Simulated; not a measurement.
**C2H10SiSn: one molecule under many settings**

How do the results and run time of C2H10SiSn respond when the settings are drawn wide?

Computed with an electronic-structure code, Gaussian basis. Level: the settings change from run to run.

### 1 The geometry

The geometry comes from an earlier relaxation with PBE0-D4 in a triple-zeta def2 set; it is a stationary point, not always the lowest conformer. Sn takes a core potential in def2 sets; no spin-orbit term is included.

SMILES `[CH3][SnH]([CH3])[SiH3]`, 14 atoms, charge 0, spin multiplicity 1.

Atoms are counted from 1 here; the program's logs count them from 0.

Bond lengths: C1–Sn2 2.147 Å, C1–H5 1.090 Å, C1–H6 1.091 Å, C1–H7 1.090 Å, Sn2–C3 2.147 Å, Sn2–Si4 2.568 Å, Sn2–H8 1.718 Å, C3–H9 1.091 Å, C3–H10 1.090 Å, C3–H11 1.090 Å, Si4–H12 1.489 Å, Si4–H13 1.489 Å, Si4–H14 1.489 Å. Angles: Sn2–C1–H5 110.0°, Sn2–C1–H6 109.7°, Sn2–C1–H7 110.4°, H5–C1–H6 108.9°, H5–C1–H7 108.9°, H6–C1–H7 108.9°, C1–Sn2–C3 108.8°, C1–Sn2–Si4 110.6°, C1–Sn2–H8 108.6°, C3–Sn2–Si4 110.6°, C3–Sn2–H8 108.6°, Si4–Sn2–H8 109.6°, Sn2–C3–H9 109.7°, Sn2–C3–H10 110.0°, Sn2–C3–H11 110.4°, H9–C3–H10 108.9°, H9–C3–H11 108.9°, H10–C3–H11 108.9° and more.

### 2 r2SCAN50/x2c-TZVPPall

This run has a grid of angular degree 23, a point charge of 1.00 e beside it, relativity set to scalar.

File in.yaml:

```yaml
crystal:
  periodic: [false, false, false]
  atoms:
    - {symbol: C, position_ang: [-0.937031, 1.517024, -1.112187]}
    - {symbol: Sn, position_ang: [-0.400726, 0.142626, 0.448275]}
    - {symbol: C, position_ang: [1.477999, 0.750994, 1.292029]}
    - {symbol: Si, position_ang: [-0.244332, -2.249510, -0.471829]}
    - {symbol: H, position_ang: [-0.187667, 1.492011, -1.903877]}
    - {symbol: H, position_ang: [-0.991781, 2.528819, -0.708694]}
    - {symbol: H, position_ang: [-1.906285, 1.252520, -1.535007]}
    - {symbol: H, position_ang: [-1.600454, 0.211618, 1.675362]}
    - {symbol: H, position_ang: [1.399040, 1.771527, 1.668611]}
    - {symbol: H, position_ang: [2.257364, 0.714362, 0.530325]}
    - {symbol: H, position_ang: [1.756611, 0.091753, 2.114202]}
    - {symbol: H, position_ang: [0.125932, -3.213119, 0.600681]}
    - {symbol: H, position_ang: [0.792668, -2.327669, -1.538003]}
    - {symbol: H, position_ang: [-1.541335, -2.682944, -1.059910]}
basis:
  gaussian: {orbitals: x2c-TZVPPall, final_grid: {core_spheres: 8, valence_spheres: 7, degree: 23}, point_charges: [{charge: 1.00, position_ang: [5.859, 0.784, -0.189]}]}
hamiltonian: {xc: {name: r2SCAN50}, pseudopotentials: {relativity: scalar}}
output: {forces: true}
```

Command:

```sh
$ dft run in.yaml --threads 2 --pin off --events-out ev --progress --plain --max-ram 20480MiB --backend cuda --devices 0, --max-vram 18GiB
```

The program printed (excerpt; [...] marks lines left out):

```text
Functional definition: r2SCAN50
  name "r2SCAN50"
  cite "Bursch, Neugebauer, Ehlert & Grimme, J. Chem. Phys. 156, 134105 (2022) doi:10.1063/5.0086040"
  cite "Furness, Kaplan, Ning, Perdew & Sun, J. Phys. Chem. Lett. 11, 8208 (2020) doi:10.1021/acs.jpclett.0c02405"
  cite "Furness, Kaplan, Ning, Perdew & Sun, J. Phys. Chem. Lett. 11, 9248 (2020) doi:10.1021/acs.jpclett.0c03077"
  parent r2scan
[...]
2081 factors; their error is unknown
[...]
mean field -178205.12204314 eV, -6548.9174433153 hartree, gradient 2.7e-5 eV, S^2 0.000000; 0 other end points of the search recorded, 0 dependent functions left out
[...]
reference -178205.12205145 eV, -6548.9174436207 hartree; 43, 43 occupied and 261, 261 virtual orbitals, 2081 factors
Total energy: -178205.12205145 eV, -6548.9174436207 hartree
Relativity: scalar
Atom 0 at    -0.937031     1.517024    -1.112187 Å, force     0.083075     0.103529    -0.028675 eV/Å
Atom 1 at    -0.400726     0.142626     0.448275 Å, force    -0.417991    -0.018277    -0.105806 eV/Å
Atom 2 at     1.477999     0.750994     1.292029 Å, force     0.239300     0.107821     0.198955 eV/Å
Atom 3 at    -0.244332    -2.249510    -0.471829 Å, force    -0.069772    -0.248048    -0.039723 eV/Å
Atom 4 at    -0.187667     1.492011    -1.903877 Å, force    -0.252826     0.021998     0.202112 eV/Å
Atom 5 at    -0.991781     2.528819    -0.708694 Å, force    -0.002464    -0.309672    -0.139667 eV/Å
Atom 6 at    -1.906285     1.252520    -1.535007 Å, force     0.319731     0.066671     0.152353 eV/Å
Atom 7 at    -1.600454     0.211618     1.675362 Å, force     0.244461     0.010267    -0.133593 eV/Å
Atom 8 at     1.399040     1.771527     1.668611 Å, force     0.049149    -0.303828    -0.108259 eV/Å
Atom 9 at     2.257364     0.714362     0.530325 Å, force    -0.167102     0.012491     0.097161 eV/Å
Atom 10 at     1.756611     0.091753     2.114202 Å, force    -0.088668     0.194843    -0.224504 eV/Å
Atom 11 at     0.125932    -3.213119     0.600681 Å, force    -0.025965     0.191117    -0.175809 eV/Å
Atom 12 at     0.792668    -2.327669    -1.538003 Å, force    -0.114538     0.034309     0.161479 eV/Å
Atom 13 at    -1.541335    -2.682944    -1.059910 Å, force     0.254502     0.139057     0.114772 eV/Å
Dipole moment:    -0.268532     0.072097    -0.035385 e Å
```

Run time: 4 s. Hardware: 1 × H100 (card shared with other runs) with 2 threads of AMD EPYC 7R13, shared host; peak host memory 0.96 GiB.

Largest force 0.432 eV/Å, dipole 1.35 D.

### 3 wB97X-V/def2-SVP

Changes to in.yaml since step 2:

```diff
@@ -18,4 +18,4 @@
 basis:
-  gaussian: {orbitals: x2c-TZVPPall, final_grid: {core_spheres: 8, valence_spheres: 7, degree: 23}, point_charges: [{charge: 1.00, position_ang: [5.859, 0.784, -0.189]}]}
-hamiltonian: {xc: {name: r2SCAN50}, pseudopotentials: {relativity: scalar}}
+  gaussian: {orbitals: def2-SVP}
+hamiltonian: {xc: {name: wB97X-V}}
 output: {forces: true}
```

Command:

```sh
$ dft run in.yaml --threads 2 --pin off --events-out ev --progress --plain --max-ram 20480MiB --backend cpu
```

The program printed (excerpt; [...] marks lines left out):

```text
Functional definition: wB97X-V
  name "wB97X-V"
  cite "Mardirossian & Head-Gordon, Phys. Chem. Chem. Phys. 16, 9904 (2014) doi:10.1039/C3CP54374A"
  cite "Becke, J. Chem. Phys. 107, 8554 (1997) doi:10.1063/1.475007"
  cite "Vydrov & Van Voorhis, J. Chem. Phys. 133, 244103 (2010) doi:10.1063/1.3521275"
[...]
      + integral(e_c_pw_opposite_spin*poly(b97_u_opposite, cos0, cos1)) + vv10(b, c)
1321 factors; integrals over basis functions are off by at most 1.2e-3 eV
413 factors; integrals over basis functions are off by at most 7.4e-6 eV
[...]
mean field -15939.44406138 eV, -585.7637651123 hartree, gradient 2.1e-5 eV, S^2 0.000000; 0 other end points of the search recorded, 0 dependent functions left out
[...]
reference -15939.44405916 eV, -585.7637650310 hartree; 29, 29 occupied and 93, 93 virtual orbitals, 1321 factors
Total energy: -15939.44405916 eV, -585.7637650310 hartree
[...]
Atom 4 at    -0.187667     1.492011    -1.903877 Å, force     0.247319     0.013422    -0.289778 eV/Å
Atom 5 at    -0.991781     2.528819    -0.708694 Å, force    -0.025348     0.354707     0.112313 eV/Å
Atom 6 at    -1.906285     1.252520    -1.535007 Å, force    -0.336450    -0.067063    -0.166183 eV/Å
Atom 7 at    -1.600454     0.211618     1.675362 Å, force    -0.013989    -0.007501     0.011683 eV/Å
Atom 8 at     1.399040     1.771527     1.668611 Å, force    -0.000308     0.347033     0.136467 eV/Å
Atom 9 at     2.257364     0.714362     0.530325 Å, force     0.290840    -0.001054    -0.246371 eV/Å
Atom 10 at     1.756611     0.091753     2.114202 Å, force     0.122722    -0.212399     0.291769 eV/Å
Atom 11 at     0.125932    -3.213119     0.600681 Å, force     0.026917    -0.068640     0.085194 eV/Å
Atom 12 at     0.792668    -2.327669    -1.538003 Å, force     0.080990    -0.000437    -0.081377 eV/Å
Atom 13 at    -1.541335    -2.682944    -1.059910 Å, force    -0.100772    -0.028200    -0.041939 eV/Å
Dipole moment:     0.079096     0.163868    -0.027070 e Å
```

Run time: 9 s. Hardware: 2 threads of AMD EPYC 7R13, shared host.

Largest force 0.381 eV/Å, dipole 0.88 D.

### 4 B3LYP5/def2-TZVPP

Options: multiplicity 3, high accuracy.

Changes to in.yaml since step 3:

```diff
@@ -18,4 +18,6 @@
 basis:
-  gaussian: {orbitals: def2-SVP}
-hamiltonian: {xc: {name: wB97X-V}}
+  gaussian: {orbitals: def2-TZVPP}
+magnetization: {spin_polarized: true, initial_magnetization: 2}
+hamiltonian: {xc: {name: B3LYP5}}
+accuracy: high
 output: {forces: true}
```

Command:

```sh
$ dft run in.yaml --threads 2 --pin off --events-out ev --progress --plain --max-ram 20480MiB --backend cuda --devices 0, --max-vram 18GiB
```

The program printed (excerpt; [...] marks lines left out):

```text
Functional definition: B3LYP5
  name "B3LYP5"
  cite "Stephens, Devlin, Chabalowski & Frisch, J. Phys. Chem. 98, 11623 (1994) doi:10.1021/j100096a001"
  cite "Becke, Phys. Rev. A 38, 3098 (1988) doi:10.1103/PhysRevA.38.3098"
  cite "Lee, Yang & Parr, Phys. Rev. B 37, 785 (1988) doi:10.1103/PhysRevB.37.785"
  cite "Vosko, Wilk & Nusair, Can. J. Phys. 58, 1200 (1980) doi:10.1139/p80-159"
[...]
5391 factors; integrals over basis functions are off by at most 5.7e-8 eV
[...]
mean field -15938.62639350 eV, -585.7337163721 hartree, gradient 2.6e-8 eV, S^2 2.004669; 8 other end points of the search recorded, 0 dependent functions left out
[...]
reference -15938.62644934 eV, -585.7337184242 hartree; 30, 28 occupied and 264, 266 virtual orbitals, 5391 factors
Total energy: -15938.62644934 eV, -585.7337184242 hartree
[...]
Atom 4 at    -0.187667     1.492011    -1.903877 Å, force    -0.015780    -0.005159    -0.020843 eV/Å
Atom 5 at    -0.991781     2.528819    -0.708694 Å, force     0.053250     0.153393     0.269671 eV/Å
Atom 6 at    -1.906285     1.252520    -1.535007 Å, force     0.139374    -0.054928     0.121761 eV/Å
Atom 7 at    -1.600454     0.211618     1.675362 Å, force    -0.103568    -0.342850    -0.006507 eV/Å
Atom 8 at     1.399040     1.771527     1.668611 Å, force    -0.206644     0.236488     0.009022 eV/Å
Atom 9 at     2.257364     0.714362     0.530325 Å, force     0.017496    -0.015366     0.012767 eV/Å
Atom 10 at     1.756611     0.091753     2.114202 Å, force    -0.126640     0.028973    -0.143316 eV/Å
Atom 11 at     0.125932    -3.213119     0.600681 Å, force    -0.261676    -0.329274     0.282665 eV/Å
Atom 12 at     0.792668    -2.327669    -1.538003 Å, force    -0.004294     0.506722     0.167163 eV/Å
Atom 13 at    -1.541335    -2.682944    -1.059910 Å, force    -0.380965    -0.292804     0.164185 eV/Å
Dipole moment:     0.090939     0.185029    -0.032587 e Å
```

Wall time 19 s (1 × H100 (card shared with other runs) with 2 threads of AMD EPYC 7R13, shared host); peak host memory 1.4 GiB.

Largest force 1.359 eV/Å, dipole 1.00 D, ⟨S²⟩ 2.005.

### 5 SPW92/STO-3G

This run has atoms shaken by 0.08 Å, relativity set to scalar.

File in.yaml:

```yaml
crystal:
  periodic: [false, false, false]
  atoms:
    - {symbol: C, position_ang: [-1.029619, 1.475831, -1.067709]}
    - {symbol: Sn, position_ang: [-0.409778, 0.140152, 0.359250]}
    - {symbol: C, position_ang: [1.572421, 0.728894, 1.305924]}
    - {symbol: Si, position_ang: [-0.309008, -2.188380, -0.511232]}
    - {symbol: H, position_ang: [-0.130962, 1.548885, -2.009515]}
    - {symbol: H, position_ang: [-0.842021, 2.610939, -0.710502]}
    - {symbol: H, position_ang: [-1.808140, 1.115464, -1.529034]}
    - {symbol: H, position_ang: [-1.719615, 0.316561, 1.742285]}
    - {symbol: H, position_ang: [1.550256, 1.855494, 1.441905]}
    - {symbol: H, position_ang: [2.228579, 0.819333, 0.427444]}
    - {symbol: H, position_ang: [1.770015, 0.134075, 2.086245]}
    - {symbol: H, position_ang: [0.102426, -3.216126, 0.638034]}
    - {symbol: H, position_ang: [0.770084, -2.380247, -1.522009]}
    - {symbol: H, position_ang: [-1.481036, -2.760466, -1.083325]}
basis:
  gaussian: {orbitals: STO-3G}
hamiltonian: {xc: {name: SPW92}, pseudopotentials: {relativity: scalar}}
output: {forces: true}
```

Command:

```sh
$ dft run in.yaml --threads 2 --pin off --events-out ev --progress --plain --max-ram 20480MiB --backend cpu
```

The program printed (excerpt; [...] marks lines left out):

```text
Functional definition: SPW92
  name "SPW92"
  cite "Dirac, Proc. Camb. Phil. Soc. 26, 376 (1930) doi:10.1017/S0305004100016108"
  cite "Slater, Phys. Rev. 81, 385 (1951) doi:10.1103/PhysRev.81.385"
  cite "Perdew & Wang, Phys. Rev. B 45, 13244 (1992) doi:10.1103/PhysRevB.45.13244"
[...]
733 factors; integrals over basis functions are off by at most 4.5e-5 eV
[...]
mean field -174960.40511543 eV, -6429.6762955701 hartree, gradient 3.9e-5 eV, S^2 0.000000; 0 other end points of the search recorded, 0 dependent functions left out
[...]
reference -174960.40514284 eV, -6429.6762965775 hartree; 43, 43 occupied and 13, 13 virtual orbitals, 733 factors
Total energy: -174960.40514284 eV, -6429.6762965775 hartree
Relativity: scalar
Atom 0 at    -1.029619     1.475831    -1.067709 Å, force    11.583791     4.928038     0.593112 eV/Å
[...]
Atom 4 at    -0.130962     1.548885    -2.009515 Å, force    -3.118891    -0.832671     3.213516 eV/Å
Atom 5 at    -0.842021     2.610939    -0.710502 Å, force    -2.059824    -2.962334    -0.824764 eV/Å
Atom 6 at    -1.808140     1.115464    -1.529034 Å, force    -6.272828    -1.169925    -3.067631 eV/Å
Atom 7 at    -1.719615     0.316561     1.742285 Å, force     2.024639    -0.424378    -2.098713 eV/Å
Atom 8 at     1.550256     1.855494     1.441905 Å, force    -0.673062    -1.392541     1.409596 eV/Å
Atom 9 at     2.228579     0.819333     0.427444 Å, force     0.770216    -1.746447     0.378792 eV/Å
Atom 10 at     1.770015     0.134075     2.086245 Å, force     1.684895    -2.595957     3.716628 eV/Å
Atom 11 at     0.102426    -3.216126     0.638034 Å, force    -0.738149     1.842954    -1.829544 eV/Å
Atom 12 at     0.770084    -2.380247    -1.522009 Å, force    -0.678382     0.311138     0.540557 eV/Å
Atom 13 at    -1.481036    -2.760466    -1.083325 Å, force    -0.737997     0.013612    -0.284641 eV/Å
Dipole moment:     0.034715     0.107478    -0.110055 e Å
```

Run time: 1.4 s. Hardware: 2 threads of AMD EPYC 7R13, shared host.

Largest force 12.602 eV/Å, dipole 0.76 D.

### 6 r2SCAN50/def2-SVP

Set apart from the defaults: charge -1, multiplicity 2, restricted open-shell orbitals.

File in.yaml:

```yaml
crystal:
  periodic: [false, false, false]
  atoms:
    - {symbol: C, position_ang: [-0.937031, 1.517024, -1.112187]}
    - {symbol: Sn, position_ang: [-0.400726, 0.142626, 0.448275]}
    - {symbol: C, position_ang: [1.477999, 0.750994, 1.292029]}
    - {symbol: Si, position_ang: [-0.244332, -2.249510, -0.471829]}
    - {symbol: H, position_ang: [-0.187667, 1.492011, -1.903877]}
    - {symbol: H, position_ang: [-0.991781, 2.528819, -0.708694]}
    - {symbol: H, position_ang: [-1.906285, 1.252520, -1.535007]}
    - {symbol: H, position_ang: [-1.600454, 0.211618, 1.675362]}
    - {symbol: H, position_ang: [1.399040, 1.771527, 1.668611]}
    - {symbol: H, position_ang: [2.257364, 0.714362, 0.530325]}
    - {symbol: H, position_ang: [1.756611, 0.091753, 2.114202]}
    - {symbol: H, position_ang: [0.125932, -3.213119, 0.600681]}
    - {symbol: H, position_ang: [0.792668, -2.327669, -1.538003]}
    - {symbol: H, position_ang: [-1.541335, -2.682944, -1.059910]}
basis:
  gaussian: {orbitals: def2-SVP}
total_charge: -1
magnetization: {spin_polarized: false, initial_magnetization: 1}
hamiltonian: {xc: {name: r2SCAN50}}
output: {forces: true}
```

Launched as before.

The program printed (excerpt; [...] marks lines left out):

```text
Functional definition: r2SCAN50
  name "r2SCAN50"
  cite "Bursch, Neugebauer, Ehlert & Grimme, J. Chem. Phys. 156, 134105 (2022) doi:10.1063/5.0086040"
  cite "Furness, Kaplan, Ning, Perdew & Sun, J. Phys. Chem. Lett. 11, 8208 (2020) doi:10.1021/acs.jpclett.0c02405"
  cite "Furness, Kaplan, Ning, Perdew & Sun, J. Phys. Chem. Lett. 11, 9248 (2020) doi:10.1021/acs.jpclett.0c03077"
  parent r2scan
[...]
1321 factors; integrals over basis functions are off by at most 1.2e-3 eV
[...]
mean field -15937.89379096 eV, -585.7067937255 hartree, gradient 5.3e-6 eV, S^2 0.750000; 8 other end points of the search recorded, 0 dependent functions left out
[...]
reference -15937.89380007 eV, -585.7067940600 hartree; 30, 29 occupied and 92, 93 virtual orbitals, 1321 factors
Total energy: -15937.89380007 eV, -585.7067940600 hartree
[...]
Atom 4 at    -0.187667     1.492011    -1.903877 Å, force     0.088769     0.016657    -0.176907 eV/Å
Atom 5 at    -0.991781     2.528819    -0.708694 Å, force    -0.046629     0.412265    -0.099150 eV/Å
Atom 6 at    -1.906285     1.252520    -1.535007 Å, force     0.089300    -0.127692     0.125884 eV/Å
Atom 7 at    -1.600454     0.211618     1.675362 Å, force    -0.026366     0.096633     0.056703 eV/Å
Atom 8 at     1.399040     1.771527     1.668611 Å, force     0.218022     0.329174     0.163537 eV/Å
Atom 9 at     2.257364     0.714362     0.530325 Å, force     0.176671    -0.012057    -0.088650 eV/Å
Atom 10 at     1.756611     0.091753     2.114202 Å, force    -0.154502    -0.050588    -0.117071 eV/Å
Atom 11 at     0.125932    -3.213119     0.600681 Å, force    -0.197138    -0.915572    -0.069328 eV/Å
Atom 12 at     0.792668    -2.327669    -1.538003 Å, force     0.074301    -0.085562    -0.102025 eV/Å
Atom 13 at    -1.541335    -2.682944    -1.059910 Å, force    -0.221119    -0.909509    -0.093951 eV/Å
Dipole moment:     0.137728     0.588247     0.048875 e Å
```

Run time: 24 s. Hardware: 2 threads of AMD EPYC 7R13, shared host.

Largest force 2.338 eV/Å.

### 7 revPBE0/def2-TZVPP

Options: charge +1, multiplicity 2, D4 dispersion, relativity set to scalar.

Changes to in.yaml since step 6:

```diff
@@ -18,6 +18,6 @@
 basis:
-  gaussian: {orbitals: def2-SVP}
-total_charge: -1
-magnetization: {spin_polarized: false, initial_magnetization: 1}
-hamiltonian: {xc: {name: r2SCAN50}}
+  gaussian: {orbitals: def2-TZVPP}
+total_charge: 1
+magnetization: {spin_polarized: true, initial_magnetization: 1}
+hamiltonian: {xc: {name: revPBE0}, dispersion: d4, pseudopotentials: {relativity: scalar}}
 output: {forces: true}
```

Command:

```sh
$ dft run in.yaml --threads 2 --pin off --events-out ev --progress --plain --max-ram 20480MiB --backend cuda --devices 0, --max-vram 18GiB
```

The program printed (excerpt; [...] marks lines left out):

```text
Functional definition: revPBE0
  name "revPBE0"
  cite "Zhang & Yang, Phys. Rev. Lett. 80, 890 (1998) doi:10.1103/PhysRevLett.80.890"
  cite "Adamo & Barone, J. Chem. Phys. 110, 6158 (1999) doi:10.1063/1.478522"
  cite "Perdew, Burke & Ernzerhof, Phys. Rev. Lett. 77, 3865 (1996) doi:10.1103/PhysRevLett.77.3865"
[...]
1702 factors; their error is unknown
[...]
mean field -15952.62946429 eV, -586.2483197321 hartree, gradient 1.3e-5 eV, S^2 0.754719; 4 other end points of the search recorded, 0 dependent functions left out
[...]
reference -15952.62951511 eV, -586.2483215997 hartree; 29, 28 occupied and 265, 266 virtual orbitals, 1702 factors
Total energy: -15953.19644594 eV, -586.2691559232 hartree
Relativity: scalar
Atom 0 at    -0.937031     1.517024    -1.112187 Å, force    -0.190461    -0.557540    -1.026823 eV/Å
[...]
Atom 4 at    -0.187667     1.492011    -1.903877 Å, force    -0.011320    -0.024391     0.037316 eV/Å
Atom 5 at    -0.991781     2.528819    -0.708694 Å, force     0.094725    -0.082016     0.520820 eV/Å
Atom 6 at    -1.906285     1.252520    -1.535007 Å, force     0.023723     0.032568     0.011190 eV/Å
Atom 7 at    -1.600454     0.211618     1.675362 Å, force     0.001306    -0.407475    -0.131160 eV/Å
Atom 8 at     1.399040     1.771527     1.668611 Å, force    -0.515729     0.112251    -0.088469 eV/Å
Atom 9 at     2.257364     0.714362     0.530325 Å, force    -0.042972    -0.013533     0.005838 eV/Å
Atom 10 at     1.756611     0.091753     2.114202 Å, force    -0.000083     0.039599    -0.012465 eV/Å
Atom 11 at     0.125932    -3.213119     0.600681 Å, force    -0.012883     0.558766     0.374302 eV/Å
Atom 12 at     0.792668    -2.327669    -1.538003 Å, force     0.029984     0.583335     0.156213 eV/Å
Atom 13 at    -1.541335    -2.682944    -1.059910 Å, force    -0.186929     0.613862     0.200872 eV/Å
Dipole moment:     0.126553    -0.325844    -0.231270 e Å
```

Wall time 4.5 s (1 × H100 (card shared with other runs) with 2 threads of AMD EPYC 7R13, shared host); peak host memory 0.93 GiB.

Largest force 3.187 eV/Å, ⟨S²⟩ 0.755.

### 8 wB97/ANO-RCC-VTZP

This run has a grid of angular degree 23, finite nuclei, high accuracy.

Changes to in.yaml since step 7:

```diff
@@ -18,6 +18,5 @@
 basis:
-  gaussian: {orbitals: def2-TZVPP}
-total_charge: 1
-magnetization: {spin_polarized: true, initial_magnetization: 1}
-hamiltonian: {xc: {name: revPBE0}, dispersion: d4, pseudopotentials: {relativity: scalar}}
+  gaussian: {orbitals: ANO-RCC-VTZP, final_grid: {core_spheres: 8, valence_spheres: 7, degree: 23}, nuclear_model: gaussian}
+hamiltonian: {xc: {name: wB97}}
+accuracy: high
 output: {forces: true}
```

The command is unchanged.

The program printed (excerpt; [...] marks lines left out):

```text
Functional definition: wB97
  name "wB97"
  cite "Chai & Head-Gordon, J. Chem. Phys. 128, 084106 (2008) doi:10.1063/1.2834918"
  cite "Becke, J. Chem. Phys. 107, 8554 (1997) doi:10.1063/1.475007"
[...]
  # The coefficients of nought are those of the uniform gas.
[...]
      + integral(e_c_pw_opposite_spin*poly(b97_u_opposite, 1, cos1, cos2, cos3, cos4))
5755 factors; integrals over basis functions are off by at most 4.9e-9 eV
1268 factors; integrals over basis functions are off by at most 1.9e-9 eV
[...]
mean field -178215.76934076 eV, -6549.3087242857 hartree, gradient 3.5e-8 eV, S^2 0.000000; 0 other end points of the search recorded, 0 dependent functions left out
[...]
reference -178215.76933783 eV, -6549.3087241782 hartree; 43, 43 occupied and 259, 259 virtual orbitals, 5755 factors
Total energy: -178215.76933783 eV, -6549.3087241782 hartree
Relativity: scalar
[...]
Atom 4 at    -0.187667     1.492011    -1.903877 Å, force    -0.015334     0.024446    -0.017665 eV/Å
Atom 5 at    -0.991781     2.528819    -0.708694 Å, force    -0.009964     0.003775    -0.033367 eV/Å
Atom 6 at    -1.906285     1.252520    -1.535007 Å, force     0.002445     0.021171    -0.014730 eV/Å
Atom 7 at    -1.600454     0.211618     1.675362 Å, force     0.067788    -0.003140    -0.069071 eV/Å
Atom 8 at     1.399040     1.771527     1.668611 Å, force     0.032376    -0.009628     0.008948 eV/Å
Atom 9 at     2.257364     0.714362     0.530325 Å, force     0.023465     0.012117     0.021035 eV/Å
Atom 10 at     1.756611     0.091753     2.114202 Å, force     0.020710     0.015179     0.003018 eV/Å
Atom 11 at     0.125932    -3.213119     0.600681 Å, force    -0.019054     0.043080    -0.042681 eV/Å
Atom 12 at     0.792668    -2.327669    -1.538003 Å, force    -0.042236     0.004309     0.043865 eV/Å
Atom 13 at    -1.541335    -2.682944    -1.059910 Å, force     0.052824     0.020057     0.028960 eV/Å
Dipole moment:     0.077803     0.139967    -0.033388 e Å
```

It took 93 s on 1 × H100 (card shared with other runs) with 2 threads of AMD EPYC 7R13, shared host; peak host memory 1.9 GiB.

Largest force 0.194 eV/Å, dipole 0.79 D.

(Part 1 of 2 ends here.)
